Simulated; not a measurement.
# LiAs (singlet): one geometry, many settings

What do other methods and options give for LiAs (singlet) at this geometry, and how long do they take?

Program: an electronic-structure code, Gaussian basis. Level of theory: the settings change from run to run. These are calculated values, not measurements.

16 further runs of the same task are left out: 7 for a known fault of the program, 3 that didn't finish, 6 set aside as unsound or not needed. Runs told in other sessions of the task aren't counted.

### 1 The system

The geometry is a PBE0/def2-TZVP stationary point (not a proven minimum). No spin-orbit coupling is included. The filled d shell of As may be among the frozen orbitals whatever the setting's name suggests.

2 atoms, charge 0, spin multiplicity 1.

Atoms are counted from 1 here; the program's logs count them from 0.

Bond lengths: As1–Li2 2.395 Å.

### 2 CASSCF(2,3)/cc-pVDZ

in.yaml reads:

```yaml
crystal:
  periodic: [false, false, false]
  atoms:
    - {symbol: As, position_ang: [0.000000, 0.000000, 0.000000]}
    - {symbol: Li, position_ang: [0.000000, 0.000000, 2.395300]}
basis:
  gaussian: {orbitals: cc-pVDZ}
correlation: {active_space: {window: {electrons: 2, orbitals: 3}}}
output: {forces: true}
```

The run is started by

```console
> dft run in.yaml --threads 1 --pin off --events-out ev --progress --plain --max-ram 2393MiB
```

Log:

```text
Functional definition: HF
  name "HF"
  cite "Fock, Z. Phys. 61, 126 (1930) doi:10.1007/BF01340294"
  parent pbe
  exchange = exact_x
  correlation = 0
459 factors; integrals over basis functions are off by at most 5.0e-4 eV
mean field evaluation 1: about -60995.6588 eV, gradient 5.8e0 eV
mean field evaluation 2: about -60995.6976 eV, gradient 5.9e0 eV
mean field evaluation 4: about -60995.8929 eV, gradient 5.4e-1 eV
mean field evaluation 8: about -60995.9008 eV, gradient 5.5e-3 eV
mean field evaluation 16: about -60971.2170 eV, gradient 3.7e1 eV
mean field evaluation 32: about -60995.9006 eV, gradient 1.0e-1 eV
mean field evaluation 64: about -60994.4381 eV, gradient 9.2e-1 eV
mean field evaluation 96: about -60994.3203 eV, gradient 1.6e-6 eV
mean field -60995.90075332 eV, -2241.5580081779 hartree, gradient 2.4e-6 eV, S^2 0.000000; 4 other end points of the search recorded, 0 dependent functions left out
reference -60995.90075332 eV, -2241.5580081779 hartree; 18, 18 occupied and 23, 23 virtual orbitals, 459 factors
state -60996.46993202 eV, -2241.5789251096 hartree
the orbitals are reached from a further start. From the first start the search ends at -60996.43386036 eV, -2241.5775995005 hartree
the calculation of the forces begins
Total energy: -60996.46993202 eV, -2241.5789251096 hartree
Atom 0 at     0.000000     0.000000     0.000000 Å, force     0.000000    -0.000000    -0.174388 eV/Å
Atom 1 at     0.000000     0.000000     2.395300 Å, force    -0.000000     0.000000     0.174388 eV/Å
Dipole moment:     0.000000     0.000000     1.373633 e Å
```

It took 4.4 s on 1 thread of Arm Neoverse V1, shared host.

From the report: 9 determinants; active occupations 1.12, 0.87, 0.01.

### 3 CCSDT(Q)/cc-pVDZ

Edit in.yaml of step 2 so:

```diff
@@ -7,3 +7,6 @@
   gaussian: {orbitals: cc-pVDZ}
-correlation: {active_space: {window: {electrons: 2, orbitals: 3}}}
+magnetization: {spin_polarized: false}
+hamiltonian: {xc: {name: r2SCAN}}
+correlation: {method: ccsdt_q, electrons: outside_noble_gas, diis_vectors: 4}
+accuracy: high
 output: {forces: true}
```

Same command.

Log:

```text
Functional definition: r2SCAN
  name "r2SCAN"
  cite "Furness, Kaplan, Ning, Perdew & Sun, J. Phys. Chem. Lett. 11, 8208 (2020) doi:10.1021/acs.jpclett.0c02405"
  cite "Furness, Kaplan, Ning, Perdew & Sun, J. Phys. Chem. Lett. 11, 9248 (2020) doi:10.1021/acs.jpclett.0c03077"
  parent r2scan
  parameter k0 = 0.174
  parameter k1 = 0.065
  parameter a1 = 4.9479
  exchange = r2scan_x(k0 = k0, k1 = k1, a1 = a1)
  correlation = r2scan_c
746 factors; integrals over basis functions are off by at most 4.5e-9 eV
mean field evaluation 1: about -61041.4020 eV, gradient 1.1e1 eV
mean field evaluation 2: about -61041.3984 eV, gradient 1.1e1 eV
mean field evaluation 4: about -61042.1417 eV, gradient 2.9e0 eV
mean field evaluation 8: about -61042.1030 eV, gradient 4.0e0 eV
mean field evaluation 16: about -61042.1808 eV, gradient 7.0e-9 eV
mean field evaluation 32: about -61042.0830 eV, gradient 4.4e0 eV
mean field -61042.18084626 eV, -2243.2587702238 hartree, gradient 4.2e-8 eV, S^2 0.000000; 2 other end points of the search recorded, 0 dependent functions left out; unrestricted orbitals would lower it
unrestricted determinant -60997.17525610 eV, -2241.6048452913 hartree, S^2 1.0182
15 core orbitals not correlated: weight in the atoms' cores, before any rotation towards them, 1.000 or more for the frozen orbitals, at most 0.000 for the correlated occupied ones
reference -60995.63422420 eV, -2241.5482134136 hartree; 3, 3 occupied and 23, 23 virtual orbitals, 746 factors
second order -2.38316650 eV of doubles, -0.07392343 eV of singles
cycle   1  -2.81008248 eV  change   -3.6e-1 eV  update   6.9e-2
cycle   2  -2.99038637 eV  change   -1.8e-1 eV  update   4.2e-2
cycle   3  -3.09356302 eV  change   -1.0e-1 eV  update   3.2e-2
cycle   4  -3.11405682 eV  change   -2.0e-2 eV  update   2.3e-2
cycle   5  -3.13556815 eV  change   -2.2e-2 eV  update   1.9e-2
cycle   6  -3.16105178 eV  change   -2.5e-2 eV  update   1.6e-2
cycle   7  -3.17715309 eV  change   -1.6e-2 eV  update   1.3e-2
cycle   8  -3.18479403 eV  change   -7.6e-3 eV  update   1.2e-2
cycle   9  -3.19479388 eV  change   -1.0e-2 eV  update   1.2e-2
cycle  10  -3.21343120 eV  change   -1.9e-2 eV  update   1.1e-2
cycle  11  -3.21619596 eV  change   -2.8e-3 eV  update   1.0e-2
cycle  12  -3.22845299 eV  change   -1.2e-2 eV  update   9.8e-3
cycle  13  -3.31628928 eV  change   -8.8e-2 eV  update   8.9e-3
cycle  14  -3.31106736 eV  change    5.2e-3 eV  update   4.5e-3
cycle  15  -3.31858929 eV  change   -7.5e-3 eV  update   3.4e-3
cycle  16  -3.31812776 eV  change    4.6e-4 eV  update   2.5e-3
cycle  17  -3.31855698 eV  change   -4.3e-4 eV  update   1.5e-3
cycle  18  -3.32156979 eV  change   -3.0e-3 eV  update   1.2e-3
cycle  19  -3.32033749 eV  change    1.2e-3 eV  update   7.9e-4
cycle  20  -3.32150230 eV  change   -1.2e-3 eV  update   4.9e-4
cycle  21  -3.32201389 eV  change   -5.1e-4 eV  update   2.9e-4
cycle  22  -3.32247173 eV  change   -4.6e-4 eV  update   2.1e-4
cycle  23  -3.32270938 eV  change   -2.4e-4 eV  update   1.0e-4
cycle  24  -3.32284168 eV  change   -1.3e-4 eV  update   6.6e-5
cycle  25  -3.32296835 eV  change   -1.3e-4 eV  update   4.5e-5
cycle  26  -3.32307555 eV  change   -1.1e-4 eV  update   2.8e-5
cycle  27  -3.32307832 eV  change   -2.8e-6 eV  update   1.8e-5
cycle  28  -3.32310102 eV  change   -2.3e-5 eV  update   1.1e-5
cycle  29  -3.32311045 eV  change   -9.4e-6 eV  update   7.5e-6
cycle  30  -3.32311602 eV  change   -5.6e-6 eV  update   4.1e-6
cycle  31  -3.32311686 eV  change   -8.4e-7 eV  update   2.5e-6
cycle  32  -3.32311684 eV  change    1.3e-8 eV  update   1.6e-6
cycle  33  -3.32311768 eV  change   -8.4e-7 eV  update   1.1e-6
cycle  34  -3.32311740 eV  change    2.9e-7 eV  update   8.4e-7
cycle  35  -3.32311751 eV  change   -1.1e-7 eV  update   5.1e-7
cycle  36  -3.32311747 eV  change    4.3e-8 eV  update   4.5e-7
cycle  37  -3.32311722 eV  change    2.5e-7 eV  update   3.9e-7
cycle  38  -3.32311713 eV  change    8.2e-8 eV  update   3.5e-7
cycle  39  -3.32311667 eV  change    4.7e-7 eV  update   3.3e-7
cycle  40  -3.32311581 eV  change    8.5e-7 eV  update   3.1e-7
cycle  41  -3.32311539 eV  change    4.2e-7 eV  update   2.7e-7
cycle  42  -3.32311485 eV  change    5.4e-7 eV  update   2.2e-7
cycle  43  -3.32311430 eV  change    5.5e-7 eV  update   1.7e-7
cycle  44  -3.32311408 eV  change    2.2e-7 eV  update   9.7e-8
cycle  45  -3.32311397 eV  change    1.1e-7 eV  update   7.8e-8
cycle  46  -3.32311392 eV  change    4.6e-8 eV  update   5.8e-8
cycle  47  -3.32311389 eV  change    3.1e-8 eV  update   4.7e-8
cycle  48  -3.32311387 eV  change    2.3e-8 eV  update   2.8e-8
cycle  49  -3.32311385 eV  change    1.6e-8 eV  update   1.6e-8
cycle  50  -3.32311385 eV  change   5.3e-10 eV  update   1.1e-8
cycle  51  -3.32311385 eV  change    6.5e-9 eV  update   8.8e-9
cycle  52  -3.32311385 eV  change   -2.3e-9 eV  update   7.7e-9
cycle  53  -3.32311385 eV  change  -8.8e-10 eV  update   7.0e-9
cycle  54  -3.32311385 eV  change   -2.4e-9 eV  update   6.5e-9
cycle  55  -3.32311386 eV  change   -4.4e-9 eV  update   6.0e-9
cycle  56  -3.32311387 eV  change   -9.3e-9 eV  update   5.5e-9
cycle  57  -3.32311387 eV  change   -8.9e-9 eV  update   4.8e-9
cycle  58  -3.32311389 eV  change   -1.1e-8 eV  update   4.3e-9
cycle  59  -3.32311389 eV  change   -9.3e-9 eV  update   3.7e-9
cycle  60  -3.32311390 eV  change   -8.1e-9 eV  update   2.9e-9
cycle  61  -3.32311391 eV  change   -3.6e-9 eV  update   1.8e-9
cycle  62  -3.32311391 eV  change   -1.8e-9 eV  update   1.3e-9
cycle  63  -3.32311391 eV  change  -9.2e-10 eV  update  9.1e-10
cycle  64  -3.32311391 eV  change  -9.9e-10 eV  update  6.9e-10
cycle  65  -3.32311391 eV  change  -5.4e-10 eV  update  5.6e-10
cycle  66  -3.32311391 eV  change  -3.6e-10 eV  update  4.4e-10
cycle  67  -3.32311391 eV  change  -5.2e-11 eV  update  3.6e-10
cycle  68  -3.32311391 eV  change  -3.1e-11 eV  update  3.2e-10
cycle  69  -3.32311391 eV  change   1.5e-10 eV  update  3.0e-10
cycle  70  -3.32311391 eV  change   1.1e-10 eV  update  2.8e-10
cycle  71  -3.32311391 eV  change   2.0e-10 eV  update  2.7e-10
cycle  72  -3.32311391 eV  change   2.5e-10 eV  update  2.5e-10
cycle  73  -3.32311391 eV  change   4.7e-10 eV  update  2.3e-10
cycle  74  -3.32311391 eV  change   4.4e-10 eV  update  1.9e-10
cycle  75  -3.32311391 eV  change   4.7e-10 eV  update  1.6e-10
cycle  76  -3.32311391 eV  change   2.5e-10 eV  update  1.2e-10
cycle  77  -3.32311391 eV  change   2.4e-10 eV  update  9.8e-11
cycle  78  -3.32311391 eV  change   1.3e-10 eV  update  7.6e-11
perturbative correction -0.03202144 eV, -0.0011767662 hartree
WARN: these amplitudes may be one of several solutions (largest doubles amplitude 0.71, level shift 0.00 eV)
the calculation of the forces begins
Total energy: -60998.98935955 eV, -2241.6715123634 hartree
Atom 0 at     0.000000     0.000000     0.000000 Å, force     0.000000    -0.000000    -0.285361 eV/Å
Atom 1 at     0.000000     0.000000     2.395300 Å, force    -0.000000     0.000000     0.285361 eV/Å
Dipole moment:    -0.000000    -0.000000     1.221722 e Å
```

Wall time 30 s (1 thread of Arm Neoverse V1, shared host); peak memory 0.26 GiB.

From the report: correlation -3.3551 eV; T1 0.016; largest double amplitude 0.71. The orbitals are Kohn-Sham ones, so correlation energy and T1 don't compare with those on Hartree-Fock orbitals. The report flags that the cluster equations may have other roots.

### 4 MRCISD+Q(2,7)/cc-pVDZ

in.yaml reads:

```yaml
crystal:
  periodic: [false, false, false]
  atoms:
    - {symbol: As, position_ang: [0.000000, 0.000000, 0.000000]}
    - {symbol: Li, position_ang: [0.000000, 0.000000, 2.395300]}
basis:
  gaussian: {orbitals: cc-pVDZ}
correlation: {method: fic_mrcisd_q, electrons: outside_noble_gas, active_space: {window: {electrons: 2, orbitals: 7}}}
```

Same command.

Log:

```text
Functional definition: HF
  name "HF"
  cite "Fock, Z. Phys. 61, 126 (1930) doi:10.1007/BF01340294"
  parent pbe
  exchange = exact_x
  correlation = 0
459 factors; integrals over basis functions are off by at most 5.0e-4 eV
mean field evaluation 1: about -60995.6588 eV, gradient 5.8e0 eV
mean field evaluation 2: about -60995.6976 eV, gradient 5.9e0 eV
mean field evaluation 4: about -60995.8929 eV, gradient 5.4e-1 eV
mean field evaluation 8: about -60995.9008 eV, gradient 5.5e-3 eV
mean field evaluation 16: about -60971.2170 eV, gradient 3.7e1 eV
mean field evaluation 32: about -60995.9006 eV, gradient 1.0e-1 eV
mean field evaluation 64: about -60994.4381 eV, gradient 9.2e-1 eV
mean field evaluation 96: about -60995.9008 eV, gradient 2.4e-6 eV
mean field -60995.90075332 eV, -2241.5580081779 hartree, gradient 2.4e-6 eV, S^2 0.000000; 4 other end points of the search recorded, 0 dependent functions left out; unrestricted orbitals would lower it
reference -60995.90075332 eV, -2241.5580081779 hartree; 18, 18 occupied and 23, 23 virtual orbitals, 459 factors
state -60996.62763972 eV, -2241.5847207604 hartree
contracted CI cycle   1: correlation 0.00000000 eV, 0.0000000000 hartree, residual 9.87e0 eV
contracted CI cycle   2: correlation -2.25027503 eV, -0.0826960822 hartree, residual 2.11e0 eV
contracted CI cycle   3: correlation -2.37331208 eV, -0.0872176103 hartree, residual 6.08e-1 eV
contracted CI cycle   4: correlation -2.38453741 eV, -0.0876301336 hartree, residual 1.97e-1 eV
contracted CI cycle   5: correlation -2.38570779 eV, -0.0876731443 hartree, residual 6.90e-2 eV
contracted CI cycle   6: correlation -2.38586237 eV, -0.0876788250 hartree, residual 2.87e-2 eV
contracted CI cycle   7: correlation -2.38589149 eV, -0.0876798951 hartree, residual 1.37e-2 eV
contracted CI cycle   8: correlation -2.38589885 eV, -0.0876801656 hartree, residual 7.77e-3 eV
contracted CI cycle   9: correlation -2.38590219 eV, -0.0876802882 hartree, residual 5.79e-3 eV
contracted CI cycle  10: correlation -2.38590390 eV, -0.0876803511 hartree, residual 3.28e-3 eV
contracted CI cycle  11: correlation -2.38590428 eV, -0.0876803651 hartree, residual 1.34e-3 eV
contracted CI cycle  12: correlation -2.38590435 eV, -0.0876803676 hartree, residual 6.71e-4 eV
state -60996.62763972 eV, -2241.5847207604 hartree; corrected -60999.17418760 eV, -2241.6783046690 hartree
state -60996.56054660 eV, -2241.5822551340 hartree
contracted CI cycle   1: correlation 0.00000000 eV, 0.0000000000 hartree, residual 9.19e0 eV
contracted CI cycle   2: correlation -1.98579057 eV, -0.0729764576 hartree, residual 2.31e0 eV
contracted CI cycle   3: correlation -2.15494448 eV, -0.0791927490 hartree, residual 9.91e-1 eV
contracted CI cycle   4: correlation -2.19794192 eV, -0.0807728758 hartree, residual 6.07e-1 eV
contracted CI cycle   5: correlation -2.21694152 eV, -0.0814710980 hartree, residual 4.33e-1 eV
contracted CI cycle   6: correlation -2.22727958 eV, -0.0818510150 hartree, residual 3.47e-1 eV
contracted CI cycle   7: correlation -2.23519492 eV, -0.0821418984 hartree, residual 3.25e-1 eV
contracted CI cycle   8: correlation -2.24099374 eV, -0.0823550008 hartree, residual 2.37e-1 eV
contracted CI cycle   9: correlation -2.24325938 eV, -0.0824382618 hartree, residual 1.18e-1 eV
contracted CI cycle  10: correlation -2.24368357 eV, -0.0824538503 hartree, residual 5.02e-2 eV
contracted CI cycle  11: correlation -2.24376092 eV, -0.0824566929 hartree, residual 2.28e-2 eV
contracted CI cycle  12: correlation -2.24377851 eV, -0.0824573392 hartree, residual 1.02e-2 eV
contracted CI cycle  13: correlation -2.24378210 eV, -0.0824574714 hartree, residual 4.80e-3 eV
contracted CI cycle  14: correlation -2.24378290 eV, -0.0824575007 hartree, residual 2.17e-3 eV
contracted CI cycle  15: correlation -2.24378305 eV, -0.0824575064 hartree, residual 9.69e-4 eV
state -60996.56054660 eV, -2241.5822551340 hartree; corrected -60999.06356629 eV, -2241.6742394108 hartree
state -60996.62763972 eV, -2241.5847207604 hartree; corrected -60999.17418760 eV, -2241.6783046690 hartree
the orbitals are reached from a further start. From the first start the search ends at -60996.56043557 eV, -2241.5822510535 hartree
Total energy: -60999.17418760 eV, -2241.6783046690 hartree
```

It took 14 s on 1 thread of Arm Neoverse V1, shared host.

From the report: 29 determinants; active occupations 1.07, 0.91, 0.00, 0.00, 0.00, 0.00, 0.00.

### 5 BCCD(T)/cc-pVDZ

in.yaml reads:

```yaml
crystal:
  periodic: [false, false, false]
  atoms:
    - {symbol: As, position_ang: [0.000000, 0.000000, 0.000000]}
    - {symbol: Li, position_ang: [0.000000, 0.000000, 2.395300]}
basis:
  gaussian: {orbitals: cc-pVDZ}
magnetization: {spin_polarized: true, initial_magnetization: 0}
hamiltonian: {xc: {name: B3LYP}}
correlation: {method: bccd_t, electrons: all}
```

Same command.

Log:

```text
Functional definition: B3LYP
  name "B3LYP"
  cite "Stephens, Devlin, Chabalowski & Frisch, J. Phys. Chem. 98, 11623 (1994) doi:10.1021/j100096a001"
  cite "Becke, Phys. Rev. A 38, 3098 (1988) doi:10.1103/PhysRevA.38.3098"
  cite "Lee, Yang & Parr, Phys. Rev. B 37, 785 (1988) doi:10.1103/PhysRevB.37.785"
  cite "Vosko, Wilk & Nusair, Can. J. Phys. 58, 1200 (1980) doi:10.1139/p80-159"
  parameter a0 = 0.2
  parameter ax = 0.72
  parameter ac = 0.81
  exchange = (1 - a0 - ax)*slater_x + ax*b88_x + a0*exact_x
  correlation = (1 - ac)*vwn_rpa_c + ac*lyp_c
459 factors; integrals over basis functions are off by at most 5.0e-4 eV
mean field evaluation 1: about -61043.5193 eV, gradient 7.8e0 eV
mean field evaluation 2: about -61043.5268 eV, gradient 7.8e0 eV
mean field evaluation 4: about -61044.2395 eV, gradient 6.9e-1 eV
mean field evaluation 8: about -61044.2443 eV, gradient 6.0e-3 eV
mean field evaluation 16: about -61044.2443 eV, gradient 3.7e-6 eV
mean field evaluation 32: about -61044.5704 eV, gradient 2.8e-2 eV
mean field evaluation 64: about -61044.3818 eV, gradient 2.1e-5 eV
mean field evaluation 96: about -61044.4096 eV, gradient 2.9e-1 eV
mean field evaluation 128: about -61041.2195 eV, gradient 4.0e0 eV
mean field -61045.14379915 eV, -2243.3676567342 hartree, gradient 1.0e-6 eV, S^2 1.004263; 12 other end points of the search recorded, 0 dependent functions left out
reference -60996.86810069 eV, -2241.5935575380 hartree; 18, 18 occupied and 23, 23 virtual orbitals, 459 factors
second order -2.85761816 eV of doubles, -0.24967875 eV of singles
cycle   1  -3.26391855 eV  change   -1.6e-1 eV  update   5.5e-2
cycle   2  -3.37350827 eV  change   -1.1e-1 eV  update   2.7e-2
cycle   3  -3.41789957 eV  change   -4.4e-2 eV  update   2.0e-2
cycle   4  -3.44057101 eV  change   -2.3e-2 eV  update   1.6e-2
cycle   5  -3.47100051 eV  change   -3.0e-2 eV  update   1.2e-2
cycle   6  -3.48644088 eV  change   -1.5e-2 eV  update   5.7e-3
cycle   7  -3.48746927 eV  change   -1.0e-3 eV  update   2.2e-3
cycle   8  -3.48925556 eV  change   -1.8e-3 eV  update   1.2e-3
cycle   9  -3.48967491 eV  change   -4.2e-4 eV  update   5.8e-4
cycle  10  -3.48939015 eV  change    2.8e-4 eV  update   2.5e-4
cycle  11  -3.48952000 eV  change   -1.3e-4 eV  update   1.3e-4
cycle  12  -3.48948608 eV  change    3.4e-5 eV  update   5.0e-5
cycle  13  -3.48948629 eV  change   -2.1e-7 eV  update   1.9e-5
perturbative correction -0.18377988 eV, -0.0067537861 hartree
WARN: the results are in doubt because among natural orbitals full CI differs from the method by +1.011 eV
Total energy: -61000.54136686 eV, -2241.7285475801 hartree
In doubt: among natural orbitals full CI differs from the method by +1.011 eV
```

Run time: 18 s. Hardware: 1 thread of Arm Neoverse V1, shared host.

From the report: ⟨S²⟩ of the determinant 1.004 (pure singlet: 0.00); correlation -3.6733 eV; largest double amplitude 0.15. The determinant of BCCD(T) (⟨S²⟩ 1.00) is far from a pure spin state, so its energy mixes those of several spin states; that is harmless only where they are near-degenerate. The program marks this result as in doubt; its last lines say why.

(Part 1 of 2 ends here.)
